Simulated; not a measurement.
BaTiO3, space group P4/mmm, a point defect in a supercell

Program: the program's Python interface.

Run as a notebook:

In [1]:
```python
import warnings

import dft as az
import numpy as np
```

In [2]:
```python
FUNCTIONAL = 'pbesol'
KGRID = (1, 1, 2)
FILLING = 'fermi_dirac'
WIDTH_EV = 0.05
```

In [3]:
```python
warnings.simplefilter('ignore', az.DeckWarning)
```

In [4]:
```python
vectors = np.array([
    [4.112467, 0.0, 0.0],
    [0.0, 4.112467, 0.0],
    [0.0, 0.0, 5.035613],
])
cell = (
    az.Lattice.of(vectors)
    .atom('Ba', (0.0, 0.0, 0.0))
    .atom('Ti', (0.5, 0.5, 0.5))
    .atom('O', (0.0, 0.5, 0.5))
    .atom('O', (0.5, 0.0, 0.5))
    .atom('O', (0.0, 0.0, 0.5))
)
host = cell.supercell(2, 2, 1)
defective = host.substitution('Zr', at=(0.5, 0.5, 0.5), replaces='Ti')
```

In [5]:
```python
def with_settings(structure):
    return (
        structure.calculation()
        .pseudopotentials('paw')
        .functional(FUNCTIONAL)
        .kpoints(*KGRID, center='gamma')
        .occupations(FILLING, width=WIDTH_EV)
        .band_table()
    )
```

In [6]:
```python
perfect = with_settings(host).run(threads=1).report
base = with_settings(defective).forces()
result = base.run(threads=1)
report = result.report

report['converged'], report['free_energy_ev']
```
Out [6]:
```text
(True, -41729.35966765544)
```

In [7]:
```python
report['n_electrons']
```
Out [7]:
```text
160.0
```

In [8]:
```python
sorted(key for key in report if key.endswith('_ev'))
```
Out [8]:
```text
['eigenvalues_ev', 'energy_sigma0_ev', 'entropy_ts_ev', 'fermi_energy_ev', 'free_energy_ev',
 'gap_by_band_count_ev', 'harris_foulkes_ev', 'internal_energy_ev', 'lagrangian_above_aufbau_ev',
 'lagrangian_ev', 'lagrangian_sigma0_ev', 'loop_fermi_energy_ev', 'occupations_fermi_energy_ev',
 'residual_norms_ev']
```

In [9]:
```python
n_host, n_defect = len(perfect['lattice']['sites']), len(report['lattice']['sites'])
print(f'perfect cell: {n_host} atoms, F = {perfect["free_energy_ev"]:.4f} eV')
print(f'defect cell:  {n_defect} atoms, F = {report["free_energy_ev"]:.4f} eV')
# chemical potentials are still to be added to this difference
print(f'difference {report["free_energy_ev"] - perfect["free_energy_ev"]:.4f} eV (no chemical potentials)')
```
```text
perfect cell: 20 atoms, F = -40073.9919 eV
defect cell:  20 atoms, F = -41729.3597 eV
difference -1655.3678 eV (no chemical potentials)
```

In [10]:
```python
pull = np.linalg.norm(report['forces_ev_ang'], axis=1)
for atom in np.argsort(-pull)[:5]:
    print(f'force on {result.lattice.sites[atom].symbol}{atom}: {pull[atom]:.3f} eV/A')
```
```text
force on O2: 1.288 eV/A
force on O12: 1.288 eV/A
force on O3: 1.288 eV/A
force on O8: 1.288 eV/A
force on Ba0: 0.289 eV/A
```

Total energies depend on the potentials; only differences at equal settings carry meaning. A total without «per atom» is that of the cell as typed. No spin polarisation was allowed. A gap by band count of zero or less means overlapping bands, a metal. The atoms stand at ideal sites; relaxing them can change energy and levels by an eV or more. The difference holds no chemical potentials. The structure comes from a database of computed cells and needn't be a stable or known phase. Levels are Kohn-Sham eigenvalues on this mesh, without spin-orbit coupling. The supercell is small, so the defect meets its images and the energies aren't those of an isolated defect; a partly filled defect level may also lower its energy by spin or distortion. For a charged cell the difference holds no correction, alignment or term for the electrons' reservoir. The whole script took 21 s on 1 thread of Arm Neoverse N1 (shared host), peak memory 0.7 GiB.
